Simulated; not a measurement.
# ZrGa3: response to strain

ZrGa3 is deformed so: equal xy, yz and zx engineering shear strains of +1 %. What stress and forces result, by LAPW, PAW and all-electron datasets made for the crystal?

Method: DFT LDA, scalar-relativistic.

## Step 1: The system as given

Symmetry: I4/mmm, No. 139, tetragonal system. The conventional cell has a = 3.971 Å, b = 3.971 Å, c = 8.729 Å, α = 90.00°, β = 90.00°, γ = 90.00°. Zr (site symmetry 4/mmm) is surrounded by 12 Ga at 2.81 to 2.95 Å. Ga (site symmetry 4/mmm) has 4 Zr at 2.81 Å and 8 Ga at 2.95 Å as nearest neighbours. Ga (site symmetry -4m2) has 8 Ga at 2.81 to 2.95 Å and 4 Zr at 2.95 Å as nearest neighbours.

Structure file:

```xyz
4
Lattice="-1.9855 1.9855 4.3645 1.9855 -1.9855 4.3645 1.9855 1.9855 -4.3645" Properties=species:S:1:pos:R:3 pbc="T T T"
Zr    0.0000    0.0000    0.0000
Ga    0.0000    0.0000    4.3645
Ga    0.0000    1.9855    2.1823
Ga    1.9855    0.0000    2.1823
```

Atoms are numbered in the order of the input: Zr1, Ga2, Ga3, Ga4.

## Step 2: The deformed structure

Space group I4/mmm before, C2/m after.

## Step 3: All-electron LAPW

File input.yaml:

```yaml
crystal:
  lattice:
    - [-1.95375, 1.997395, 4.3645]
    - [1.997395, -1.95375, 4.3645]
    - [1.973605, 1.973605, -4.344645]
  atoms:
    - { symbol: Zr, position: [0.0, 0.0, 0.0] }
    - { symbol: Ga, position: [0.5, 0.5, 0.0] }
    - { symbol: Ga, position: [0.75, 0.25, 0.5] }
    - { symbol: Ga, position: [0.25, 0.75, 0.5] }
kpoints:
  mp_grid: { grid: [12, 12, 12] }
  band_path:
    path:
      - [0.0, 0.0, 0.0]
      - [0.5, 0.5, -0.5]
      - [0.8926268996, 0.1073731004, -0.5]
      - [0.1073731004, -0.1073731004, -0.5]
      - [0.0, 0.0, -0.5]
      - [0.0, 0.0, 0.0]
      - [0.5, -0.5, 0.0]
      - [0.5, 0.0, -0.5]
      - [0.0, 0.0, 0.0]
    npoints: 5
scf:
  occupations: { method: fermi_dirac, width: 0.03 }
hamiltonian:
  xc: lda
  pseudopotentials: { kind: all_electron, lapw: { basis_error: 0.001 } }
output:
  forces: true
  stress: true
  eigenvalues: true
```

On the command line:

```
dft run input.yaml --threads 1 --pin off --max-ram 4096MiB --backend cpu --events-out ev --progress --plain --runs-dir out
```

Output:

```text
LAPW: plane waves up to 7.815 Å⁻¹, error target 1.0e-3 eV per atom; small_component_spin mean_spin; Ga in spheres of 1.397 Å, 21 of its electrons in bands, Dirac shells []; Zr in spheres of 1.397 Å, 28 of its electrons in bands, Dirac shells []
Engine: dft
Pseudopotentials: kind: all_electron
Pseudopotential: Zr, LAPW, valence charge 28, Koelling and Harmon's equation, gaussian nucleus
Pseudopotential: Ga, LAPW, valence charge 21, Koelling and Harmon's equation, gaussian nucleus
Functional definition: SPW92
  exchange = slater_x
  correlation = pw_c
Crystal: 4 atoms, lattice volume = 68.818 Å³
Basis set: ecut = 232.67207049423794 eV, 551 PW (Γ), FFT grids on a1+a3, a2+a3, a3, exchange–correlation at level 2
Bands: 55, of which v1, the nominal top of the filled ones, is band 46 counted from 1 (45 counted from 0)
Symmetry: 4 space group operations
Space group: C2/m (ITA 12), of the structure as read, at distance tolerance 4.1e-5 Å
k-points: 476 of 1728
Non-local potential: Zr, projectors of the file, none
Non-local potential: Ga, projectors of the file, none
Initial density: superposition of atomic densities (chi_scale 0.1, normalization cell, long waves kept (reshape's long-wave potential 0.00 eV rms))
Initial wavefunctions: plane waves of lowest kinetic energy (no species holds an atomic orbital)
Functional: x = slater, c = lda
iter 1 solved again at ethr=3.08e-4 eV; its pass at ethr=1.00e-1 eV (dr2=2.80e-1 eV) is discarded
SCF iter   1: F=—  HF=-256295.050925 eV  |F-HF|=—  |Δ(HF+E_count)|=         —  Δρ=1.68e-2  dr2=2.81e-1  ethr=3.08e-4  ⟨swp⟩=2.7  Hψ=162128  notcnv=0
preconditioner: auto → Kerker (q_TF=auto, 2.858 Å⁻¹)  [metal: Δε(μ)=0.008 eV  Ē_g=17.070 eV  σ=0.030 eV  W_gap=0.07  n_scr=30 (ndim 8)  ℏωp=31.3 eV  f_vac=0.000  D(μ)=1.13/eV (n_scr^D=2)]
SCF iter   2: F=—  HF=-256294.747835 eV  |F-HF|=—  |Δ(HF+E_count)|=   3.03e-1  Δρ=9.75e-3  dr2=7.67e-2  ethr=3.08e-4  ⟨swp⟩=2.2  Hψ=80042  notcnv=0
SCF iter   3: F=—  HF=-256294.682549 eV  |F-HF|=—  |Δ(HF+E_count)|=   6.53e-2  Δρ=7.48e-3  dr2=5.42e-2  ethr=8.43e-5  ⟨swp⟩=2.0  Hψ=76008  notcnv=0
SCF iter   4: F=—  HF=-256294.666612 eV  |F-HF|=—  |Δ(HF+E_count)|=         —  Δρ=4.48e-3  dr2=1.90e-2  ethr=5.96e-5  ⟨swp⟩=2.0  Hψ=78419  notcnv=0
the basis was enlarged: its passes take 207.8 KiB over the memory plan, 1 of 1 planned eigensolver slots
SCF iter   5: F=—  HF=-256294.661326 eV  |F-HF|=—  |Δ(HF+E_count)|=   5.29e-3  Δρ=1.43e-3  dr2=3.24e-3  ethr=2.09e-5  ⟨swp⟩=2.0  Hψ=76323  notcnv=0
iter 6 solved again at ethr=2.64e-7 eV; its pass at ethr=3.56e-6 eV (dr2=2.40e-4 eV) is discarded
SCF iter   6: F=—  HF=-256294.659992 eV  |F-HF|=—  |Δ(HF+E_count)|=   1.33e-3  Δρ=4.51e-4  dr2=2.40e-4  ethr=2.64e-7  ⟨swp⟩=2.0  Hψ=128682  notcnv=0
SCF iter   7: F=—  HF=-256294.659936 eV  |F-HF|=—  |Δ(HF+E_count)|=   5.66e-5  Δρ=1.34e-4  dr2=1.46e-5  ethr=2.64e-7  ⟨swp⟩=2.0  Hψ=75546  notcnv=0
SCF iter   8: F=—  HF=-256294.659938 eV  |F-HF|=—  |Δ(HF+E_count)|=   1.80e-6  Δρ=6.76e-5  dr2=5.37e-6  ethr=1.61e-8  ⟨swp⟩=2.0  Hψ=75524  notcnv=0
SCF iter   9: F=—  HF=-256294.659932 eV  |F-HF|=—  |Δ(HF+E_count)|=   5.83e-6  Δρ=3.47e-5  dr2=1.69e-6  ethr=5.90e-9  ⟨swp⟩=2.0  Hψ=75522  notcnv=0
SCF iter  10: F=—  HF=-256294.659931 eV  |F-HF|=—  |Δ(HF+E_count)|=   3.17e-7  Δρ=1.28e-5  dr2=2.28e-7  ethr=1.85e-9  ⟨swp⟩=2.0  Hψ=75522  notcnv=0
SCF iter  11: F=-256294.659931 eV  HF=-256294.659931 eV  |F-HF|=1.16e-8  |Δ(HF+E_count)|=   3.91e-8  Δρ=5.45e-6  dr2=3.03e-8  ethr=2.51e-10  ⟨swp⟩=2.0  Hψ=75522  notcnv=0
SCF 1 converged in 11 iterations: F = -256294.659931 eV  dr2 = 3.03e-8
NSCF: frozen V_eff on 41 k-points
SCF converged after 11 iterations
Free energy (F): -256294.659931 eV
Harris-Foulkes:  -256294.659931 eV  (|F-HF|=1.16e-8)
Internal energy: -256294.656284 eV  (E = F + TS)
E sigma→0 (E₀):  -256294.658108 eV
Entropy (-TS):   -0.003647 eV (-0.912 meV/atom)
Fermi energy:    14.829917 eV
--- Per-component energies (eV) ---
  E_band       = -5488.329093
  E_kinetic    = 262529.810893
  E_xc         = -8952.632694
  E_electrostatic = -509871.834484  (all electrons and nuclei)
  E_smearing   = -0.003647  (= −TS)
  E_closure    = 0.000000  (closes the sum)
  E_atoms      = -256273.752894  (free atoms, spherical and without spin; not in F)
  Σ components = -256294.659931   (vs F -256294.659931, Δ=0.00e0)
  Basis errors (estimates in eV, not in F): energy 2.3e-4 per atom: plane waves 2.0e-4 (1.1e-4 summed), levels above the bands 4.4e-114, relativity 2.8e-9, radial functions 3.0e-5, core shells 7.5e-7; eigenvalues (radial functions only) 1.7e-6; not estimated: angular momenta, meshes, grids; target (lapw.basis_error) 1.0e-3; muffin-tin radii Ga 1.397 Å, Zr 1.397 Å
--- Forces (eV/Å), atoms counted from 1 ---
  atom   1  Zr     0.00000000     0.00000000     0.00000000
  atom   2  Ga     0.00000000     0.00000000     0.00000000
  atom   3  Ga    -0.00319447     0.00319447    -0.00000000
  atom   4  Ga     0.00319447    -0.00319447     0.00000000
  max |Σ_I F_I| component: 7.89e-31 eV/Å
--- Stress (GPa, compression-positive) ---
       -8.457642      -0.875081      -0.800942
       -0.875081      -8.457642      -0.800942
       -0.800942      -0.800942       1.028836
  P = ⅓ Tr σ = -5.2955 GPa (-52.955 kbar)
--- Band table (eV; the first three rows and the last of 476) ---
  k-point 0: bands = ["-296.0759", "-296.0730", "-296.0666", "-153.8905", "-153.8808", "-153.8796", "-153.8788", "-153.8756", "-127.7234", "-127.6512", "-127.6507", "-78.9789", "-78.9284", "-78.9275", "-78.8815", "-78.8810", "-78.8769", "-78.8767", "-78.8538", "-78.8532", "-33.6292", "-11.7769", "-11.7745", "-11.7178", "-0.0022", "0.0807", "0.1196", "0.1573", "0.1601", "0.1937", "0.1976", "0.2254", "0.2330", "0.2624", "0.4018", "0.4020", "0.4047", "0.4288", "0.5501", "4.1454", "10.8541", "12.5031", "13.2078", "13.2476", "13.2965", "14.1507", "16.4915", "16.8175", "16.8597", "18.9381", "19.3108", "19.9612", "20.0687", "21.2268", "23.0196"]
  k-point 1: bands = ["-296.0759", "-296.0730", "-296.0666", "-153.8905", "-153.8808", "-153.8796", "-153.8788", "-153.8756", "-127.7234", "-127.6512", "-127.6507", "-78.9789", "-78.9284", "-78.9275", "-78.8815", "-78.8807", "-78.8772", "-78.8767", "-78.8538", "-78.8532", "-33.6287", "-11.7837", "-11.7791", "-11.7172", "0.0112", "0.0901", "0.1245", "0.1586", "0.1643", "0.1942", "0.1946", "0.2235", "0.2503", "0.2689", "0.3914", "0.3922", "0.4082", "0.4215", "0.5329", "4.2913", "10.9519", "12.1791", "12.2930", "13.1072", "13.6191", "15.1422", "15.3518", "17.0942", "17.5974", "18.3077", "19.4547", "20.1280", "20.8645", "21.7869", "22.1286"]
  k-point 2: bands = ["-296.0759", "-296.0730", "-296.0666", "-153.8905", "-153.8808", "-153.8796", "-153.8788", "-153.8756", "-127.7234", "-127.6512", "-127.6508", "-78.9789", "-78.9284", "-78.9275", "-78.8816", "-78.8799", "-78.8781", "-78.8766", "-78.8538", "-78.8533", "-33.6274", "-11.8010", "-11.7917", "-11.7153", "0.0394", "0.1165", "0.1324", "0.1542", "0.1878", "0.1882", "0.1960", "0.2321", "0.2822", "0.2875", "0.3655", "0.3709", "0.3977", "0.4016", "0.4983", "4.7213", "11.1488", "11.2070", "11.7663", "12.8849", "13.7702", "14.0720", "16.9546", "17.5949", "17.7454", "18.0117", "18.7955", "20.3927", "20.8194", "22.1919", "22.3530"]
  k-point 475: bands = ["-296.0759", "-296.0730", "-296.0666", "-153.8905", "-153.8808", "-153.8796", "-153.8788", "-153.8756", "-127.7234", "-127.6512", "-127.6507", "-78.9789", "-78.9284", "-78.9275", "-78.8815", "-78.8810", "-78.8770", "-78.8767", "-78.8539", "-78.8532", "-33.6289", "-11.7772", "-11.7748", "-11.7332", "0.0244", "0.0247", "0.0360", "0.0379", "0.1265", "0.1679", "0.1929", "0.2463", "0.3633", "0.3694", "0.3839", "0.3878", "0.4262", "0.4571", "0.5501", "5.9006", "6.6828", "11.9213", "13.7111", "13.7860", "14.8995", "16.1026", "16.1124", "16.5556", "18.3038", "19.5338", "19.5460", "19.9755", "20.1049", "20.5366", "22.3532"]
```

Wall time 3.5 min (1 thread of Intel Xeon 6975P-C (Granite Rapids), shared host); peak memory 3 GiB.

In short: pressure -5.30 GPa; no gap; largest force 0.005 eV/Å.

## Step 4: PAW on the default files

File input.yaml:

```yaml
crystal:
  lattice:
    - [-1.95375, 1.997395, 4.3645]
    - [1.997395, -1.95375, 4.3645]
    - [1.973605, 1.973605, -4.344645]
  atoms:
    - { symbol: Zr, position: [0.0, 0.0, 0.0] }
    - { symbol: Ga, position: [0.5, 0.5, 0.0] }
    - { symbol: Ga, position: [0.75, 0.25, 0.5] }
    - { symbol: Ga, position: [0.25, 0.75, 0.5] }
kpoints:
  mp_grid: { grid: [12, 12, 12] }
scf:
  occupations: { method: fermi_dirac, width: 0.03 }
hamiltonian:
  xc: lda
  pseudopotentials: { kind: paw }
output:
  forces: true
  stress: true
  eigenvalues: true
  efg: { contact_densities: true }
  write_density: true
  write_potential: true
  elf: true
  volumetric_format: npy
```

On the command line:

```
dft run input.yaml --threads 1 --pin off --max-ram 4096MiB --backend cpu --events-out ev --progress --plain --runs-dir out
```

Output:

```text
Zr: output.efg is read without spin–orbit coupling, which moves field gradients at and beside such atoms by some per cent and up to a factor of two; PAW files take it under magnetization.noncollinear and magnetization.spin_orbit
Engine: dft
Pseudopotentials: kind: paw
Pseudopotential: Zr, paw, valence charge 12, recommended cutoff 420 eV (normal)
Pseudopotential: Ga, paw, valence charge 13, recommended cutoff 420 eV (normal)
Functional definition: SPW92
  exchange = slater_x
  correlation = pw_c
Crystal: 4 atoms, lattice volume = 68.818 Å³
Basis set: ecut = 420 eV, 1359 PW (Γ)
Bands: 31, of which v1, the nominal top of the filled ones, is band 26 counted from 1 (25 counted from 0)
Symmetry: 4 space group operations
Space group: C2/m (ITA 12), of the structure as read, at distance tolerance 4.1e-5 Å
k-points: 476 of 1728
Non-local potential: Zr, projectors of the file, l = 0: 3, l = 1: 2, l = 2: 2, l = 3: 2
Non-local potential: Ga, projectors of the file, l = 0: 2, l = 1: 2, l = 2: 3, l = 3: 1
PAW form: soft (Blöchl's): semilocal exchange-correlation on the pseudo side does not see the compensation charge
PAW frozen core: Zr, regenerated for the run's functional, and the local potential with it (the file was generated under x = pbe(κ = 0.804, μ = 0.2195149727645171), c = pbe(β = 0.06672455060314922))
PAW frozen core: Ga, regenerated for the run's functional, and the local potential with it (the file was generated under x = pbe(κ = 0.804, μ = 0.2195149727645171), c = pbe(β = 0.06672455060314922))
PAW one-centre angular grid: Zr, 590 points (default); XC on 64 Gauss nodes
PAW one-centre angular grid: Ga, 590 points (default); XC on 64 Gauss nodes
Initial density: superposition of atomic densities (neutral atoms: chi_scale 0, normalization atom), corrected by the library's trained network
Initial wavefunctions: pseudopotential atomic-orbital guess
Functional: x = slater, c = lda
SCF iter   1: F=—  HF=-15200.438867 eV  |F-HF|=—  |Δ(HF+E_count)|=         —  Δρ=6.86e-3  dr2=1.95e-2  ethr=1.77e-3  ⟨swp⟩=5.9  Hψ=60525  notcnv=0
preconditioner: auto → Kerker (q_TF=auto, 2.595 Å⁻¹)  [metal: Δε(μ)=0.007 eV  Ē_g=16.028 eV  σ=0.030 eV  W_gap=0.06  n_scr=14 (ndim 8)  ℏωp=31.3 eV  f_vac=0.000  D(μ)=1.21/eV (n_scr^D=10)]
SCF iter   2: F=—  HF=-15200.434540 eV  |F-HF|=—  |Δ(HF+E_count)|=   4.33e-3  Δρ=3.24e-3  dr2=5.14e-3  ethr=3.82e-5  ⟨swp⟩=3.0  Hψ=31088  notcnv=0  defer=480
SCF iter   3: F=—  HF=-15200.433541 eV  |F-HF|=—  |Δ(HF+E_count)|=   9.99e-4  Δρ=1.14e-3  dr2=4.82e-4  ethr=1.01e-5  ⟨swp⟩=3.0  Hψ=26224  notcnv=0  defer=480
SCF iter   4: F=—  HF=-15200.433262 eV  |F-HF|=—  |Δ(HF+E_count)|=   2.78e-4  Δρ=3.76e-4  dr2=1.37e-4  ethr=9.45e-7  ⟨swp⟩=2.0  Hψ=21398  notcnv=0  defer=480
SCF iter   5: F=—  HF=-15200.433224 eV  |F-HF|=—  |Δ(HF+E_count)|=   3.86e-5  Δρ=7.63e-5  dr2=7.23e-6  ethr=2.70e-7  ⟨swp⟩=2.9  Hψ=26250  notcnv=0  defer=480
SCF iter   6: F=—  HF=-15200.433222 eV  |F-HF|=—  |Δ(HF+E_count)|=   1.57e-6  Δρ=1.92e-5  dr2=3.19e-7  ethr=1.42e-8  ⟨swp⟩=2.1  Hψ=24152  notcnv=0  defer=480
SCF iter   7: F=—  HF=-15200.433222 eV  |F-HF|=—  |Δ(HF+E_count)|=   5.12e-9  Δρ=1.45e-5  dr2=1.09e-7  ethr=1.96e-10  ⟨swp⟩=10.9  Hψ=119259  notcnv=0
SCF iter   8: F=-15200.433222 eV  HF=-15200.433222 eV  |F-HF|=1.28e-9  |Δ(HF+E_count)|=   1.37e-7  Δρ=3.47e-6  dr2=6.17e-9  ethr=1.96e-10  ⟨swp⟩=8.0  Hψ=94680  notcnv=0
SCF 1 converged in 8 iterations: F = -15200.433222 eV  dr2 = 6.17e-9
SCF converged after 8 iterations
Free energy (F): -15200.433222 eV
Harris-Foulkes:  -15200.433222 eV  (|F-HF|=1.28e-9)
Internal energy: -15200.429577 eV  (E = F + TS)
E sigma→0 (E₀):  -15200.431399 eV
Entropy (-TS):   -0.003645 eV (-0.911 meV/atom)
Fermi energy:    12.533221 eV
--- Per-component energies (eV) ---
  E_band       = -104.589197
  E_kinetic    = 684.620471
  E_local      = -5653.186341  (includes V_loc(G=0)·N_el)
  E_nonlocal   = 1358.716494
  E_hartree    = 2595.448732
  E_xc         = -370.382421
  E_vxc        = -370.705588  (∫ρ·V_xc dr)
  E_paw        = -8581.612782  (= ΣΔE_a)
  E_vpaw       = -1314.932069  (= ΣTr[D̂ρ^β])
  E_aug_tail   = -0.000364  (compensation charges beyond the density's cutoff)
  E_ewald      = -5239.589206
  E_core_change = 5.555841  (= ΣΔE_core)
  E_smearing   = -0.003645  (= −TS)
  E_closure    = 0.000000  (closes the sum)
  Σ components = -15200.433222   (vs F -15200.433222, Δ=0.00e0)
--- Forces (eV/Å), atoms counted from 1 ---
  atom   1  Zr     0.00000000     0.00000000     0.00000000
  atom   2  Ga     0.00000000     0.00000000     0.00000000
  atom   3  Ga    -0.00316819     0.00316819    -0.00000000
  atom   4  Ga     0.00316819    -0.00316819     0.00000000
  max |Σ_I F_I| component: 0.00e0 eV/Å
--- Stress (GPa, compression-positive) ---
       -8.499941      -0.875041      -0.801179
       -0.875041      -8.499941      -0.801179
       -0.801179      -0.801179       0.989147
  P = ⅓ Tr σ = -5.3369 GPa (-53.369 kbar)
--- PAW observables at the nuclei: V_zz in 10²¹ V/m², potentials from the cell's mean, atoms counted from 1 ---
  atom   1  Zr V_zz =    -4.804392   η = 0.2565   by run symmetry: allowed
            electrostatic potential = -5927.860811 V   contact ρ = 488365.247870 e/Å³
  atom   2  Ga V_zz =    +9.916067   η = 0.0882   by run symmetry: allowed
            electrostatic potential = -4136.705534 V   contact ρ = 186488.328796 e/Å³
  atom   3  Ga V_zz =    -4.835226   η = 0.0479   by run symmetry: allowed
            electrostatic potential = -4136.704107 V   contact ρ = 186475.153955 e/Å³
  atom   4  Ga V_zz =    -4.835226   η = 0.0479   by run symmetry: allowed
            electrostatic potential = -4136.704107 V   contact ρ = 186475.153955 e/Å³
--- Band table (eV; the first three rows and the last of 476) ---
  k-point 0: bands = ["-35.9323", "-14.0785", "-14.0761", "-14.0187", "-2.3166", "-2.2326", "-2.1958", "-2.1557", "-2.1530", "-2.1166", "-2.1117", "-2.0884", "-2.0807", "-2.0514", "-1.9120", "-1.9116", "-1.9094", "-1.8873", "-1.7664", "1.8520", "8.5605", "10.2056", "10.9110", "10.9504", "10.9994", "11.8590", "14.1939", "14.5210", "14.5632", "16.6390", "17.0155"]
  k-point 1: bands = ["-35.9319", "-14.0853", "-14.0807", "-14.0180", "-2.3033", "-2.2234", "-2.1906", "-2.1544", "-2.1492", "-2.1166", "-2.1153", "-2.0897", "-2.0628", "-2.0449", "-1.9222", "-1.9218", "-1.9057", "-1.8946", "-1.7835", "1.9978", "8.6584", "9.8815", "9.9979", "10.8104", "11.3219", "12.8455", "13.0580", "14.7976", "15.3003", "16.0093", "17.1586"]
  k-point 2: bands = ["-35.9306", "-14.1025", "-14.0932", "-14.0161", "-2.2749", "-2.1975", "-2.1818", "-2.1588", "-2.1263", "-2.1236", "-2.1143", "-2.0802", "-2.0316", "-2.0255", "-1.9485", "-1.9427", "-1.9165", "-1.9144", "-1.8176", "2.4275", "8.8555", "8.9125", "9.4685", "10.5881", "11.4735", "11.7747", "14.6602", "15.2980", "15.4475", "15.7148", "16.4991"]
  k-point 475: bands = ["-35.9321", "-14.0788", "-14.0764", "-14.0339", "-2.2906", "-2.2903", "-2.2771", "-2.2750", "-2.1833", "-2.1416", "-2.1200", "-2.0686", "-1.9508", "-1.9447", "-1.9299", "-1.9260", "-1.8900", "-1.8555", "-1.7663", "3.6063", "4.3879", "9.6268", "11.4140", "11.4890", "12.6028", "13.8055", "13.8153", "14.2582", "16.0098", "17.2364", "17.2508"]
```

It took 39 s on 1 thread of Intel Xeon 6975P-C (Granite Rapids), shared host; peak memory 1 GiB.

In short: pressure -5.34 GPa; no gap; largest force 0.004 eV/Å; Vzz Zr1 -4.80 (η = 0.26), Ga2 9.92 (η = 0.09), Ga3 -4.84 (η = 0.05) (10²¹ V/m²).

The fields are shown in the conventional cell of this run's space group, carried over from its grid by interpolation.

Density in a lattice plane of the grid's cell (edges 5.59 and 5.16 Å, at 0.000 of the third edge), which holds Zr and Ga.

Ten even steps from '0' (0.16 e/Å³) to '9' (52.00 e/Å³):
```
000000000002420000000000
000000000000000000000000
000000000000000000000000
000000000000000000000000
000000000000000000000000
000000000000000000000000
000000000000000000000000
000002420000000002420000
000015951000000015951000
000002420000000002420000
000000000000000000000000
000000000000000000000000
000000000000000000000000
000000000000000000000000
000000000000000000000000
000000000000000000000000
000000000002420000000000
000000000015951000000000
```
Columns run along the first of these edges and rows up along the second, over one cell in 24 and 18 even steps from the bottom left corner. Atoms in the plane (fractional): Zr at (0.00, 0.00), Ga at (0.50, 1.00), Ga at (0.75, 0.50), Ga at (0.25, 0.50).

ELF in the same plane.

Values, 12 rows by 12 columns:
```
0.67 0.78 0.34 0.28 0.36 0.19 0.06 0.19 0.36 0.28 0.34 0.78
0.60 0.40 0.16 0.33 0.40 0.29 0.26 0.29 0.40 0.33 0.16 0.40
0.18 0.22 0.35 0.42 0.39 0.32 0.27 0.32 0.39 0.42 0.35 0.22
0.40 0.41 0.33 0.29 0.30 0.32 0.30 0.32 0.30 0.29 0.33 0.41
0.45 0.32 0.18 0.06 0.18 0.30 0.40 0.30 0.18 0.06 0.18 0.32
0.44 0.29 0.09 0.38 0.09 0.28 0.44 0.28 0.09 0.38 0.09 0.29
0.45 0.32 0.18 0.06 0.18 0.30 0.40 0.30 0.18 0.06 0.18 0.32
0.40 0.41 0.33 0.29 0.30 0.32 0.30 0.32 0.30 0.29 0.33 0.41
0.18 0.22 0.35 0.42 0.39 0.32 0.27 0.32 0.39 0.42 0.35 0.22
0.60 0.40 0.16 0.33 0.40 0.29 0.26 0.29 0.40 0.33 0.16 0.40
0.67 0.78 0.34 0.28 0.36 0.19 0.06 0.19 0.36 0.28 0.34 0.78
0.00 0.71 0.50 0.27 0.35 0.09 0.54 0.09 0.35 0.27 0.50 0.71
```
Columns run along the first of these edges and rows up along the second, over one cell in 12 and 12 even steps from the bottom left corner. Atoms in the plane (fractional): Zr at (0.00, 0.00), Ga at (0.50, 1.00), Ga at (0.75, 0.50), Ga at (0.25, 0.50).

Both are smooth fields of the valence electrons: close to the nuclei they are not physical.

Maxima of ELF outside the ion cores: 0.47 beside Ga, off the lines to its neighbours, 1.3 Å from Ga; 0.46 between the atoms, 1.5 Å from Ga.

[end of part 1 of 2]
